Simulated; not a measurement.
# MnSe (R-3m): other levels of theory at one geometry, part 2 of 2

How much do the gap, the moments and the pressure of MnSe (R-3m) depend on spin–orbit coupling?

DFT at several levels, plane waves, PAW. Earlier steps stand in the parts before.

## Step 3: PBE+U+SOC with U = 3.9 eV on Mn 3d, moments along [001]

The COD entry's cell or inner coordinates are ideal or old and differ from later refinements, so a difference from it is no clean test against experiment.

input.yaml reads:

```yaml
crystal:
  lattice:
    - [-2.7547617739, -2.7547617739, 5.5264369136]
    - [-5.5264369136, -2.7547617739, 2.7547617739]
    - [-2.7547617739, -5.5264369136, 2.7547617739]
  atoms:
    - { symbol: Mn, position: [0.0, 0.0, 0.0], spin: 5.0, spin_axis: [0.0, 0.0, 1.0] }
    - { symbol: Se, position: [1.2500000041, -0.7499999959, -0.7499999959] }
    - { symbol: Mn, position: [0.5, 0.5, 0.5], spin: 5.0, spin_axis: [0.0, 0.0, -1.0] }
    - { symbol: Se, position: [1.7499999959, -0.2500000041, -0.2500000041] }
basis:
  ecutwfc: 420
  ecutrho_ratio: 4
kpoints:
  mp_grid: { grid: [8, 8, 8] }
hamiltonian:
  xc: pbe
  hubbard: { sites: [{ species: Mn, l: d, u_eff: 3.9 }] }
scf:
  occupations: { method: gaussian, width: 0.05 }
  lower_state_search: "off"
output:
  forces: true
  stress: true
  eigenvalues: true
  populations: true
  hubbard: { sites: [{ species: Mn, l: d }] }
  dos: { projected: true, de: 0.02 }
magnetization:
  noncollinear: true
  spin_orbit: true
checkpoint:
  read: start.run
  write: ck
  compress: false
  write_wavefunctions: false
  write_every: 100000
```

start.run holds the state that an earlier run reached from these same starting moments.

Launch:

```
$ dft run input.yaml --threads 2 --pin off --max-ram 5120MiB --backend cpu --events-out ev --progress --plain --runs-dir out
```

What it wrote:

```text
Warning: output.stress: scf.convergence.dr2_threshold = 1e-7 eV (the SCF's general default) is looser than the 4e-10 eV advised for a printed stress (1e-10 eV for each atom of the cell: 4). What an SCF threshold leaves in a stress goes as its square root, and in the free energy as the threshold itself, and one threshold admits the most on a small cell: of the crystals measured, under no hybrid functional and no lock of the moments, on runs that ended without the residual-converged pass, on stresses that held no estimate of that error, the worst erred by over 100 MPa in a component at 1e-7 eV an atom and by under 5 at 1e-10. Set scf.convergence.dr2_threshold to 4e-10 eV or tighter. The threshold is an SCF's pass mark: one that does not reach it within its budget of iterations ends unconverged, or closes short of it on a stop that the run arms, and scf.convergence.dr2_threshold's page says what that costs each kind of run
Warning: RAYON_NUM_THREADS=2 ignored (pool sized by the plan → 2); use --threads N
basis.fft_grid_basis auto: the FFT boxes are laid along the combinations [[1, 0, -1], [0, 1, -1], [0, 0, 1]] of the cell's own vectors, 3.920, 3.920 and 6.762 Å long. The dense box has 27×27×48 points. Along the cell's own vectors, as sized, it would have 48×48×48, 3.16 times as many. Of the 4 symmetry operations that the crystal satisfies within crystal.symmetry.tolerance (time reversal apart; of a slab, those that keep its plane) the dense box along the cell's own vectors carries 4, and the one as laid loses 2 of those. basis.fft_grid_basis: typed keeps the cell's own vectors: state it where this run's energies or levels are differenced outside the engine with another run's, or held beside a run that keeps those vectors.
Mn: projections on atomic orbitals take those of the free atom [Ne] 3s2 3p6 3d5 4s2, of charge +0.00 (hamiltonian.pseudopotentials.projection_atoms); the dataset's partial waves leave at most 9.1e-10 of an orbital's norm unspanned inside its sphere
Se: projections on atomic orbitals take those of the free atom [Ar] 3d10 4s2 4p4, of charge +0.00 (hamiltonian.pseudopotentials.projection_atoms); the dataset's partial waves leave at most 1.8e-9 of an orbital's norm unspanned inside its sphere
Engine: dft, aarch64-unknown-linux-gnu
Pseudopotentials: kind: paw_fr
Pseudopotential: Mn, paw_fr, valence charge 15, recommended cutoff 420 eV (normal), Mn.paw#standard-fr
Pseudopotential: Se, paw_fr, valence charge 16, recommended cutoff 420 eV (normal), Se.paw#standard-fr
Functional definition: PBE
  parameter kappa = 0.804
  parameter beta = 0.06672455060314922
  exchange = pbe_x(kappa = kappa, mu = beta*pi^2/3)
  correlation = pbe_c(beta = beta)
Crystal: 4 atoms, lattice volume = 84.780 Å³
Basis set: ecut = 420 eV, 1701 PW (Γ), FFT grids on a1−a3, a2−a3, a3, exchange–correlation on 54×54×96 points (8 copies of the dense FFT grid, shifted against one another)
Bands: 76, of which v1, the nominal top of the filled ones, is band 62 counted from 1 (61 counted from 0)
Symmetry: 4 space group operations + 4 with time reversal
Magnetic group: BNS 15.90 (UNI 97), of the structure as read, at distance tolerance 4.4e-5 Å
k-points: 150 of 512
Projection manifold: j_resolved (fully-relativistic pseudo-atomic orbitals)
Non-local potential: Mn, projectors of the file, l = 0: 3, l = 1: 4, l = 2: 6, l = 3: 2
Non-local potential: Se, projectors of the file, l = 0: 2, l = 1: 4, l = 2: 6, l = 3: 2
PAW form: soft (Blöchl's): semilocal exchange-correlation on the pseudo side does not see the compensation charge
PAW one-centre angular grid: Mn, 590 points (default); XC on 64 Gauss nodes
PAW one-centre angular grid: Se, 590 points (default); XC on 96 Gauss nodes
Initial density: read from a saved state, or passed on in memory by an earlier SCF of this step, an earlier step, the calling program or the single point that the run made first
Stability of the state it starts from, as read at its close in the noncollinear treatment: not read negative (Ritz values of 1 − χ₀K, real part plus size of imaginary part, from 0.29 to 0.95, by its mixing steps under the symmetry group of the SCF that read it)
Starting moments: Σ|m| = 10 μB on 2 of 4 sites; this step starts from the density that it was given
Initial wavefunctions: pseudopotential atomic-orbital guess
Functional: x = pbe(κ = 0.804, μ = 0.2195149727645171), c = pbe(β = 0.06672455060314922)
iter 1 solved again at ethr=6.46e-7 eV; its pass at ethr=3.10e-3 eV (dr2=4.01e-4 eV) is discarded
SCF iter   1: F=—  HF=-18736.458805 eV  |F-HF|=—  |Δ(HF+E_count)|=         —  Δρ=6.47e-4  dr2=4.81e-4  dr2_m=4.83e-6  ethr=6.46e-7  |M|=2.23e-15 ∫|m|=9.54e0 μB  |m|>n=0.0e0 m-floor=0.0e0 τ_xc=9.7e-3 mc-row=0.0e0  β_m=0.30  ⟨swp⟩=2.3  Hψ=77853  notcnv=0
preconditioner: auto → Resta (q_TF=auto, 2.590 Å⁻¹)  ε∞=7.0  [insulator: Δε(μ)=1.343 eV  Ē_g=8.405 eV  σ=0.050 eV  W_gap=1.00  n_scr=28 (ndim 8)  ℏωp=20.6 eV  f_vac=0.004  D(μ)=0.00/eV (n_scr^D=0)  ε∞_Penn≈7.0]
spin=Noncollinear: Resta preconditioning applied to the charge; magnetization (m_x, m_y, m_z) channels mix plain (no charge-response kernel on spin).
SCF iter   2: F=—  HF=-18736.458764 eV  |F-HF|=—  |Δ(HF+E_count)|=   4.06e-5  Δρ=4.78e-4  dr2=2.56e-4  dr2_m=4.02e-6  ethr=6.46e-7  |M|=3.93e-15 ∫|m|=9.54e0 μB  |m|>n=0.0e0 m-floor=0.0e0 τ_xc=9.7e-3 mc-row=0.0e0  β_m=0.65  ⟨swp⟩=1.0  Hψ=11400  notcnv=0
SCF iter   3: F=—  HF=-18736.458757 eV  |F-HF|=—  |Δ(HF+E_count)|=   7.73e-6  Δρ=1.04e-4  dr2=1.03e-5  dr2_m=1.34e-6  ethr=4.13e-7  |M|=3.53e-15 ∫|m|=9.54e0 μB  |m|>n=0.0e0 m-floor=0.0e0 τ_xc=9.7e-3 mc-row=0.0e0  β_m=0.69  ⟨swp⟩=2.0  Hψ=15156  notcnv=0
SCF iter   4: F=—  HF=-18736.458783 eV  |F-HF|=—  |Δ(HF+E_count)|=   2.60e-5  Δρ=4.75e-5  dr2=2.57e-6  dr2_m=7.56e-8  ethr=1.67e-8  |M|=2.24e-15 ∫|m|=9.54e0 μB  |m|>n=0.0e0 m-floor=0.0e0 τ_xc=9.7e-3 mc-row=0.0e0  β_m=0.79  ⟨swp⟩=2.0  Hψ=19142  notcnv=0
SCF iter   5: F=—  HF=-18736.458783 eV  |F-HF|=—  |Δ(HF+E_count)|=   7.53e-7  Δρ=2.26e-5  dr2=3.33e-7  dr2_m=4.37e-9  ethr=4.15e-9  |M|=2.13e-15 ∫|m|=9.54e0 μB  |m|>n=0.0e0 m-floor=0.0e0 τ_xc=9.7e-3 mc-row=0.0e0  β_m=0.82  ⟨swp⟩=2.0  Hψ=14926  notcnv=0
SCF iter   6: F=-18736.458784 eV  HF=-18736.458784 eV  |F-HF|=2.21e-9  |Δ(HF+E_count)|=   6.17e-8  Δρ=6.73e-6  dr2=4.17e-8  dr2_m=8.70e-9  ethr=1.61e-10  |M|=8.44e-16 ∫|m|=9.54e0 μB  |m|>n=0.0e0 m-floor=0.0e0 τ_xc=9.8e-3 mc-row=0.0e0  ⟨swp⟩=5.3  Hψ=47283  notcnv=0
SCF 1 converged in 6 iterations: F = -18736.458784 eV  dr2 = 4.17e-8
SCF converged after 6 iterations
Magnetization: |M| = 0.0000 μB,  M = (+0.0000, +0.0000, +0.0000) μB
Absolute magnetization: 9.5459 μB (∫|m|, with the PAW one-centre terms)
  site 0: m = (+0.0000, +0.0000, +4.5142) μB, |m| = 4.5142 μB  (R = 1.14 Å)
  site 1: m = (+0.0000, +0.0000, -0.0000) μB, |m| = 0.0000 μB  (R = 1.14 Å)
  site 2: m = (-0.0000, -0.0000, -4.5142) μB, |m| = 4.5142 μB  (R = 1.14 Å)
  site 3: m = (-0.0000, +0.0000, +0.0000) μB, |m| = 0.0000 μB  (R = 1.14 Å)
Free energy (F): -18736.458784 eV
Harris-Foulkes:  -18736.458784 eV  (|F-HF|=2.21e-9)
Internal energy: -18736.458784 eV  (E = F + TS)
E sigma→0 (E₀):  -18736.458784 eV
Fermi energy:    10.446472 eV
--- Per-component energies (eV) ---
  E_band       = -1358.958839
  E_kinetic    = 831.660380
  E_local      = -9009.413895  (includes V_loc(G=0)·N_el)
  E_nonlocal   = -685.023957
  E_hartree    = 4090.765634
  E_xc         = -429.203408
  E_vxc        = -478.485435  (∫ρ·V_xc dr)
  E_hubbard    = 1.112247  (on-site DFT+U / exact-exchange correction)
  E_vhub       = -18.341562  (the Hubbard potential's part of the band-sum identity)
  E_paw        = -6438.113300  (= ΣΔE_a)
  E_vpaw       = -180.896210  (= ΣTr[D̂ρ^β])
  E_aug_tail   = -0.001125  (compensation charges beyond the density's cutoff)
  E_ewald      = -7098.241360
  E_smearing   = -0.000000  (= −TS)
  E_closure    = -0.000000  (closes the sum)
  Σ components = -18736.458784   (vs F -18736.458784, Δ=0.00e0)
--- Hubbard shell moments (per corrected site; Tr N, ν in electrons; μ in μ_B) ---
  shell 0: Tr N=5.2733  μ_S=(+0.0000, +0.0000, +4.6861)  μ_L=(+0.0000, +0.0000, +0.0095)  μ=(+0.0001, +0.0001, +4.6956)  ν=0.0310 along (+0.000, +0.000, +1.000)
  shell 1: Tr N=5.2733  μ_S=(-0.0000, -0.0000, -4.6861)  μ_L=(-0.0000, -0.0000, -0.0095)  μ=(-0.0001, -0.0001, -4.6956)  ν=0.0310 along (-0.000, -0.000, -1.000)
--- Forces (eV/Å), atoms counted from 1 ---
  atom   1  Mn     0.00000000     0.00000000     0.00000000
  atom   2  Se    -0.00000000     0.00000000     0.00000000
  atom   3  Mn     0.00000000     0.00000000     0.00000000
  atom   4  Se    -0.00000000    -0.00000000    -0.00000000
  max |Σ_I F_I| component: 2.02e-27 eV/Å
--- Stress (GPa, compression-positive) ---
       -0.001409       0.001217      -0.001155
        0.001217      -0.001409      -0.001155
       -0.001136      -0.001136       0.001135
  P = ⅓ Tr σ = -0.0006 GPa (-0.006 kbar)
--- Band table (eV; the first three rows and the last of 150) ---
  k-point 0: bands = ["-72.2217", "-72.2217", "-67.2967", "-67.2967", "-41.4603", "-41.4603", "-41.0494", "-41.0494", "-40.5481", "-40.5481", "-37.5757", "-37.5757", "-37.5756", "-37.5756", "-37.5739", "-37.5739", "-37.5737", "-37.5737", "-36.6846", "-36.6846", "-36.6830", "-36.6830", "-36.6825", "-36.6825", "-36.6822", "-36.6822", "-36.6791", "-36.6791", "-36.6789", "-36.6789", "-36.4727", "-36.4727", "-36.0702", "-36.0702", "-35.7197", "-35.7197", "-3.5517", "-3.5517", "-2.4903", "-2.4903", "3.7809", "3.7809", "4.3495", "4.3495", "4.3711", "4.3711", "4.7672", "4.7672", "4.7747", "4.7747", "5.4606", "5.4606", "8.7712", "8.7712", "8.9003", "8.9003", "8.9700", "8.9700", "9.3183", "9.3183", "9.3473", "9.3473", "11.6050", "11.6050", "12.6508", "12.6508", "12.6642", "12.6642", "12.7409", "12.7409", "13.0941", "13.0941", "13.3156", "13.3156", "13.3542", "13.3542"]
  k-point 1: bands = ["-72.2217", "-72.2217", "-67.2967", "-67.2967", "-41.4604", "-41.4604", "-41.0495", "-41.0495", "-40.5483", "-40.5483", "-37.5757", "-37.5757", "-37.5756", "-37.5756", "-37.5739", "-37.5739", "-37.5737", "-37.5737", "-36.6846", "-36.6846", "-36.6830", "-36.6830", "-36.6826", "-36.6826", "-36.6821", "-36.6821", "-36.6791", "-36.6791", "-36.6789", "-36.6789", "-36.4729", "-36.4729", "-36.0703", "-36.0703", "-35.7199", "-35.7199", "-3.4363", "-3.4363", "-2.4664", "-2.4664", "3.9173", "3.9173", "4.3633", "4.3633", "4.4005", "4.4005", "4.7388", "4.7388", "4.7615", "4.7615", "5.5060", "5.5060", "7.9593", "7.9593", "8.3692", "8.3692", "8.6984", "8.6984", "9.0859", "9.0859", "9.3558", "9.3558", "12.2573", "12.2573", "12.6208", "12.6208", "12.7940", "12.7940", "12.9783", "12.9783", "13.0338", "13.0338", "13.1570", "13.1570", "13.9558", "13.9558"]
  k-point 2: bands = ["-72.2217", "-72.2217", "-67.2966", "-67.2966", "-41.4608", "-41.4608", "-41.0497", "-41.0497", "-40.5487", "-40.5487", "-37.5757", "-37.5757", "-37.5755", "-37.5755", "-37.5739", "-37.5739", "-37.5737", "-37.5737", "-36.6843", "-36.6843", "-36.6831", "-36.6831", "-36.6826", "-36.6826", "-36.6821", "-36.6821", "-36.6790", "-36.6790", "-36.6788", "-36.6788", "-36.4734", "-36.4734", "-36.0706", "-36.0706", "-35.7205", "-35.7205", "-3.1296", "-3.1296", "-2.4073", "-2.4073", "4.1343", "4.1343", "4.4452", "4.4452", "4.4653", "4.4653", "4.6343", "4.6343", "4.7838", "4.7838", "5.6650", "5.6650", "6.8806", "6.8806", "7.1480", "7.1480", "8.2720", "8.2720", "8.8895", "8.8895", "9.0596", "9.0596", "12.2911", "12.2911", "12.4133", "12.4133", "12.9266", "12.9266", "13.0466", "13.0466", "13.1180", "13.1180", "13.9284", "13.9284", "14.6244", "14.6244"]
  k-point 149: bands = ["-72.2217", "-72.2217", "-67.2967", "-67.2967", "-41.4603", "-41.4603", "-41.0494", "-41.0494", "-40.5481", "-40.5481", "-37.5758", "-37.5758", "-37.5756", "-37.5756", "-37.5739", "-37.5739", "-37.5737", "-37.5737", "-36.6848", "-36.6848", "-36.6832", "-36.6832", "-36.6824", "-36.6824", "-36.6820", "-36.6820", "-36.6790", "-36.6790", "-36.6789", "-36.6789", "-36.4727", "-36.4727", "-36.0702", "-36.0702", "-35.7197", "-35.7197", "-3.1086", "-3.1086", "-3.0602", "-3.0602", "4.2976", "4.2976", "4.3675", "4.3675", "4.3854", "4.3854", "4.7697", "4.7697", "4.7776", "4.7776", "6.4198", "6.4198", "6.6353", "6.6353", "8.3576", "8.3576", "8.4794", "8.4794", "9.6298", "9.6298", "9.7721", "9.7721", "12.3444", "12.3444", "12.5470", "12.5470", "12.5716", "12.5716", "13.1384", "13.1384", "13.1481", "13.1481", "13.5660", "13.5660", "14.1589", "14.1589"]
Occupation matrices written to <dir>
--- Löwdin populations: 4 sites ---
  site symbol       q [e]
     0     Mn     13.8628
     1     Se     17.0057
     2     Mn     13.8628
     3     Se     17.0057
  spilling = 0.004239 (of n_electrons = 62.000000)
--- Occupation matrices: 2 shells (run DFT+U table (all-electron-ortho-atomic); ε = 3.12e-3) ---
  Mn0 d_3D: site group D3d (-3m)
  Mn0 d_3D spinor Tr n = 5.2733  λ = 0.021 0.021 0.022 0.114 0.114 0.993 0.993 0.998 0.998 0.998  [3× xz 0.33 (T2g 1.00) E1/2g(0.67) | 2× z2 0.50 (Eg 1.00) E1/2g(0.50) | 2× x2-y2 0.50 (Eg 1.00) E3/2g(0.50) | 3× xy 0.33 (T2g 1.00) E1/2g(0.66)]
  Mn2 d_3D: site group D3d (-3m)
  Mn2 d_3D spinor Tr n = 5.2733  λ = 0.021 0.021 0.022 0.114 0.114 0.993 0.993 0.998 0.998 0.998  [3× xz 0.33 (T2g 1.00) E1/2g(0.67) | 2× z2 0.50 (Eg 1.00) E1/2g(0.50) | 2× x2-y2 0.50 (Eg 1.00) E3/2g(0.50) | 3× xy 0.33 (T2g 1.00) E1/2g(0.66)]
  Tr n, λ and their labels are of the run-group-symmetrised matrices; stabiliser: 8 of 48 elements of G0×{1,Θ} (closed), max defect 4.3e-15 at τ = 6.6e-4
```

Run time: 2.3 min. Hardware: 2 threads of Arm Neoverse V2, shared host; peak memory 2.5 GiB.

This gives: volume 21.195 Å³/atom, pressure 0.00 GPa, gap on the mesh 1.35 eV, moments in the atoms' spheres Mn 4.51, -4.51 μB.

States per cell in windows of 1 eV (zero at the valence-band top), total and by projection:

```csv
from,to,total,Mn 3d,Se 4p,Mn 4s
-7,-6,0.00,0.00,0.00,0.00
-6,-5,8.57,7.10,1.24,0.17
-5,-4,3.31,1.89,1.09,0.27
-4,-3,2.14,0.43,1.42,0.19
-3,-2,2.81,0.28,2.30,0.12
-2,-1,3.26,0.46,2.61,0.08
-1,0,1.91,0.31,1.54,0.01
0,1,0.00,0.00,0.00,0.00
1,2,0.12,0.01,0.01,0.09
2,3,4.03,2.78,0.15,0.67
```

The projection uses the shells of the potentials' files: it has no valence p orbitals on Mn, so such weight is missing from the shares.

How the shells are filled (orbitals counted by the eigenvalues of the occupation matrices):

```csv
shell,channel,electrons,over 0.8,0.2 to 0.8,under 0.2
Mn 3d (atom 1),both spins,5.27,5,0,5
```

## Step 4: All levels side by side

What follows sums up all 2 parts.

| level | mesh | gap on the mesh (eV) | pressure (GPa) | largest spin moment (μB) | time |
| --- | --- | --- | --- | --- | --- |
| PBE+U with U = 3.9 eV on Mn 3d | 8×8×8 | 1.43 | 0.0 | 4.52 | 60 s* |
| PBE+U+SOC with U = 3.9 eV on Mn 3d, moments along [001] | 8×8×8 | 1.35 | 0.0 | 4.51 | 2.9 min* |

Times are on 2 threads of Arm Neoverse V2, shared host, seeding runs included; some runs start from a saved state, which makes them quicker. * Includes bands or densities of states.

The gap is widest with PBE+U with U = 3.9 eV on Mn 3d (1.43 eV) and narrowest with PBE+U+SOC with U = 3.9 eV on Mn 3d, moments along [001] (1.35 eV). Spin–orbit coupling alone moves the gap by -0.08 eV. Runs that start from the base's state can stay on it, so another U may have a lower state that wasn't reached. Total energies of different levels have different zeros and can't be compared.
